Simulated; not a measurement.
A first try at a frozen displacement of one atom of SbPb, space group Fm-3m, using the Python package of the program (0.2.0).

Script `push_sbpb.py`:
```python
import dft as az
import numpy as np

lattice = az.Lattice.of(
    (0.0, 5.97380148, 5.97380148),
    (5.97380148, 0.0, 5.97380148),
    (5.97380148, 5.97380148, 0.0),
)
sites = [
    ("Sb", (0.5, 0.5, 0.5)),
    ("Pb", (0.0, 0.0, 0.0)),
]
xtal = az.Crystal(lattice=lattice)
for symbol, position in sites:
    xtal = xtal.atom(symbol, position)

inverse = np.linalg.inv(np.array(xtal.lattice.vectors))
home = np.array(xtal.sites[0].position)
values = np.linspace(-0.02, 0.02, 5)
energies, pulls = [], []
for shift in values:
    moved = xtal.move(0, to=home + shift * inverse[2])
    model = (
        moved.calculation()
        .functional("pbesol")
        .pseudopotentials("paw")
        .basis(41 * az.Ry)
        .kpoints(4, 4, 4)
        .occupations(az.OccupationsMethod.FERMI_DIRAC, width=0.1)
        .scf(max_iterations=65)
        .forces()
    )
    r = model.run().report
    energies.append(r["free_energy_ev"])
    pulls.append(r["forces_ev_ang"][0][2])

print("shift (A)   dE (eV)   force along z (eV/A)")
for shift, e, f in zip(values, energies, pulls):
    print(f"{shift:8.3f} {e - energies[2]:10.5f} {f:12.4f}")
print(f"stiffness from energies {2 * np.polyfit(values, energies, 2)[0]:.3f}, from forces {-np.polyfit(values, pulls, 1)[0]:.3f} eV/A^2")
```

```console
$ python push_sbpb.py
shift (A)   dE (eV)   force along z (eV/A)
  -0.020   -0.00009      -0.0087
  -0.010   -0.00002      -0.0044
   0.000    0.00000       0.0000
   0.010   -0.00002       0.0044
   0.020   -0.00009       0.0087
stiffness from energies -0.436, from forces -0.436 eV/A^2
```

The script ran to its end, but the result can't be trusted. Why?

The fault: lengths in bohr are read as angstrom. The correction:

```diff
--- before
+++ after
@@ -4,5 +4,5 @@
 lattice = az.Lattice.of(
-    (0.0, 5.97380148, 5.97380148),
-    (5.97380148, 0.0, 5.97380148),
-    (5.97380148, 5.97380148, 0.0),
+    (0.0, 3.16124331, 3.16124331),
+    (3.16124331, 0.0, 3.16124331),
+    (3.16124331, 3.16124331, 0.0),
 )
@@ -27,3 +27,3 @@
         .basis(41 * az.Ry)
-        .kpoints(4, 4, 4)
+        .kpoints(7, 7, 7)
         .occupations(az.OccupationsMethod.FERMI_DIRAC, width=0.1)
```

With that change:

Output of `python push_sbpb.py`:
```text
shift (A)   dE (eV)   force along z (eV/A)
  -0.020    0.00043       0.0428
  -0.010    0.00011       0.0214
   0.000    0.00000       0.0000
   0.010    0.00011      -0.0214
   0.020    0.00043      -0.0428
stiffness from energies 2.141, from forces 2.141 eV/A^2
```

Caveats:
- For a metal this k-point mesh is coarse: on a finer one energies can move by several to tens of meV an atom and pressures by half a GPa or more, differences at one mesh by less.
- In a metal a curvature from energy changes of a few meV or less hangs on mesh and smearing, in size and even in sign.
- Spin-orbit coupling, which matters for elements this heavy, is left out.
- This cell is a computed structure, which may not be the phase found in nature.
- All periodic images of the atom move with it, so the curvature is one diagonal element of the zone-centre force constants and no normal mode; a positive value doesn't exclude soft modes in which several atoms move.
- Timing: 32 s on 1 thread of Arm Neoverse V2, on a shared host, peak memory 0.47 GiB.

(Lines on the test bed's own set-up are left out of the output.)
